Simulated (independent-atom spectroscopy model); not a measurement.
# Characterising CsO2 on paper

Ahead of a measurement on CsO2, estimate its thin-foil X-ray spectrum, its core-loss edges, its electron mean free paths and its X-ray refractive index.

Program: independent-atom spectroscopy model, version 2. Model: independent atoms, textbook formulas over atomic cross sections; no chemical shifts or fine structure; level and line energies, yields and scattering factors come from tables. All values are calculated, but those marked as tabulated.

### 1 The sample

| Quantity | Value |
| --- | --- |
| formula | CsO2 |
| density | 3.718 g/cm³ (from a deposited cell) |
| molar mass | 164.90 g/mol |
| atoms per volume | 40.7 per nm³ |

```csv
element,atoms (%),mass (%)
Cs,33.3,80.6
O,66.7,19.4
```

### 2 X-ray lines from a thin foil

Model: thin-foil X-ray emission: photons = atoms x relativistic binary-encounter-Bethe cross section (averaged denominator) with Coster-Kronig feeding x tabulated yield and branching; no absorption or detector response; main K, L (from Ca) and M (from Gd) lines over 0.5 percent, close pairs merged.

Input values:

```json
{
  "elements": ["Cs", "O"],
  "counts": [1, 2],
  "density": 3.718,
  "beam_energy": 100.0,
  "range_end": 20
}
```

Units: density in g/cm³, beam_energy in keV, range_end in keV.

Values from the result record (blanks as "-"):

```text
{
  "status": "converged",
  "line_element": ["O", "Cs", "Cs", "Cs", "Cs", "Cs", "Cs", "Cs", "Cs", "Cs"],
  "line_name": ["Ka1+2", "Ll", "Ln", "La1+2", "Lb1", "Lb3+4", "Lb6", "Lb2+15", "Lg1", "Lg2+3"],
  "line_energy [keV]": [0.5249, 3.7948, 4.1423, 4.285, 4.6199, 4.6904, 4.7811, 4.9352, 5.2806, 5.5486],
  "line_intensity [% of strongest]": [100.0, 3.1224, 1.0102, 81.49, 36.18, 14.3, 0.69093, 12.404, 5.6196, 3.2034]
}
```

Spectrum (EDX), without widths or background.

```
 O Kα1+2 0.5249       100 ################################
    Cs Lℓ 3.795      3.12 #
    Cs Lη 4.142      1.01 
 Cs Lα1+2 4.285      81.5 ##########################
   Cs Lβ1 4.620      36.2 ############
 Cs Lβ3+4 4.690      14.3 #####
   Cs Lβ6 4.781     0.691 
Cs Lβ2+15 4.935      12.4 ####
   Cs Lγ1 5.281      5.62 ##
 Cs Lγ2+3 5.549      3.20 #
```
(% of the strongest)

### 3 Core-loss edges

Model: core-loss signal of a thin specimen = atoms x partial cross section (first Born, Dirac-Hartree-Slater continuum), each subshell from its own tabulated edge; single scattering, no white lines; K, p, d and f edges from 35 to 3200 eV, the lower partner alone where a pair is split widely.

Input values:

```json
{
  "elements": ["Cs", "O"],
  "counts": [1, 2],
  "density": 3.718,
  "beam_energy": 80,
  "collection_angle": 50,
  "window": 100
}
```

Units: density in g/cm³, beam_energy in keV, collection_angle in mrad, window in eV.

Values from the result record (blanks as "-"):

```text
{
  "status": "converged",
  "edge_element": ["Cs", "Cs", "O", "Cs", "Cs"],
  "edge_name": ["N45", "N23", "K", "M45", "M3"],
  "edge_energy [eV]": [77.5, 161.3, 532.0, 726.6, 1003.0],
  "edge_cross_section [b]": [589510.0, 28314.0, 3205.8, 16363.0, 1104.1],
  "edge_signal [% of strongest]": [100.0, 4.8029, 1.0876, 2.7757, 0.18729]
}
```

Spectrum (EELS); heights are relative areas.

```
Cs N45 77.50       100 ################################
Cs N23 161.3      4.80 ##################
   O K 532.0      1.09 ###########
Cs M45 726.6      2.78 ################
  Cs M3 1003     0.187 ###
```
(bars on a logarithmic scale, % of the strongest)

### 4 How far electrons travel

Model: electron mean free paths: inelastic by TPP-2M with the stated gap parameter, elastic and transport from Dirac partial-wave cross sections of free atoms, attenuation length as the inelastic path times 1 - 0.738 albedo.

Input values:

```json
{
  "elements": ["Cs", "O"],
  "counts": [1, 2],
  "density": 3.718,
  "electron_energy": [160.0, 200.0, 700.0, 1000.0, 3000.0, 5000.0, 6040.0, 10000.0],
  "valence_electrons": 13,
  "tpp_gap_parameter": 0.0
}
```

Units: density in g/cm³, electron_energy in eV, tpp_gap_parameter in eV.

Values from the result record (blanks as "-"):

```text
{
  "status": "converged",
  "inelastic [nm]": [0.66085, 0.7492, 1.7563, 2.3029, 5.5385, 8.4614, 9.9166, 15.211],
  "elastic [nm]": [0.65404, 0.71333, 1.2989, 1.5903, 3.0832, 4.2719, 4.8465, 6.7721],
  "transport [nm]": [1.9121, 2.2032, 6.6256, 9.9394, 41.386, 85.81, 113.88, 241.95],
  "albedo": [0.25684, 0.25376, 0.20954, 0.18811, 0.11803, 0.089755, 0.080106, 0.059148],
  "attenuation_length [nm]": [0.53559, 0.6089, 1.4847, 1.9832, 5.0561, 7.9009, 9.3303, 14.547],
  "plasmon_energy [eV]": 15.592
}
```

```csv
energy (eV),inelastic (nm),elastic (nm),transport (nm),3 × attenuation length (nm)
160.0,0.661,0.654,1.91,1.61
200.0,0.749,0.713,2.20,1.83
700.0,1.76,1.30,6.63,4.45
1000,2.30,1.59,9.94,5.95
3000,5.54,3.08,41.4,15.2
5000,8.46,4.27,85.8,23.7
6040,9.92,4.85,114,28.0
10000,15.2,6.77,242,43.6
```

### 5 Optical constants in the X-ray range

Model: refractive index n = 1 - delta + i beta from Henke atomic scattering factors, independent atoms (rough under about 100 eV); 1/e length of the intensity, critical angle sqrt(2 delta) where beta is under 0.3 delta.

Input values:

```json
{
  "elements": ["Cs", "O"],
  "counts": [1, 2],
  "density": 3.718,
  "photon_energy": [82.4, 91.84, 275.0, 392.4, 1740.0, 2293.2, 2560.0, 2984.3, 17479.3, 22162.9, 23200.0]
}
```

Units: density in g/cm³, photon_energy in eV.

Values from the result record (blanks as "-"):

```text
{
  "status": "converged",
  "delta": [0.0025259, 0.0026872, 0.0041558, 0.0020466, 0.00020088, 0.00011847, 9.5164e-05, 6.9769e-05, 2.1681e-06, 1.3407e-06, 1.2219e-06],
  "beta": [0.022294, 0.037547, 0.00085476, 0.00050951, 5.7167e-05, 2.233e-05, 1.5268e-05, 8.9529e-06, 6.7214e-08, 2.7419e-08, 2.3066e-08],
  "attenuation_length [um]": [0.053709, 0.028612, 0.41974, 0.49349, 0.99189, 1.9268, 2.5243, 3.6927, 83.98, 162.36, 184.37],
  "critical_angle [deg]": ["-", "-", 5.2235, 3.6657, 1.1484, 0.88193, 0.79045, 0.67682, 0.11931, 0.093821, 0.08957],
  "electron_density [1/A^3]": 0.96399
}
```

The same by photon energy:

```csv
energy (eV),λ (nm),δ,β,β/δ,1/e length (μm)
82.400,15.05,0.00253,0.0223,8.8,0.0537
91.840,13.50,0.00269,0.0375,14,0.0286
275.00,4.509,0.00416,8.55e-04,0.21,0.420
392.40,3.160,0.00205,5.10e-04,0.25,0.493
1740.0,0.7126,2.01e-04,5.72e-05,0.28,0.992
2293.2,0.5407,1.18e-04,2.23e-05,0.19,1.93
2560.0,0.4843,9.52e-05,1.53e-05,0.16,2.52
2984.3,0.4155,6.98e-05,8.95e-06,0.13,3.69
17479,0.07093,2.17e-06,6.72e-08,0.031,84.0
22163,0.05594,1.34e-06,2.74e-08,0.020,162
23200,0.05344,1.22e-06,2.31e-08,0.019,184
```

### 6 Summary of results

| quantity | value |
| --- | --- |
| strongest thin-foil line | O Kα1+2, 0.5249 keV |
| strongest loss edge | Cs N45, 77.50 eV |
| inelastic path at 1000 eV | 2.30 nm |
| attenuation length there | 1.98 nm |
| free-electron plasmon energy | 15.6 eV |
| δ, β at 23200 eV | 1.22e-06, 2.31e-08 |
| 1/e length at 23200 eV | 184 μm |
| critical angle there | 0.0896° |

In words: The strongest feature of the thin-foil spectrum is O Kα1+2 at 0.5249 keV. With 33 % of the atoms, Cs carries 61 % of the listed signal. Cs Lα1+2 follows closely at 81 %. In the loss spectrum the strongest is Cs N45 at 77.50 eV; Cs gives 99 % of the summed signal with 33 % of the atoms. Giant resonances, which reshape such edges, are outside the model. Three attenuation lengths at 1000 eV make 5.9 nm, the depth that gives 95 % of the signal at normal exit. Above that the inelastic path grows about as energy to the power 0.82. With the gap parameter at zero the paths are too short if the compound is an insulator. From 82.40 to 23200 eV the 1/e length grows by a factor of 3400. These are estimates from free-atom data; close to edges a real sample differs.
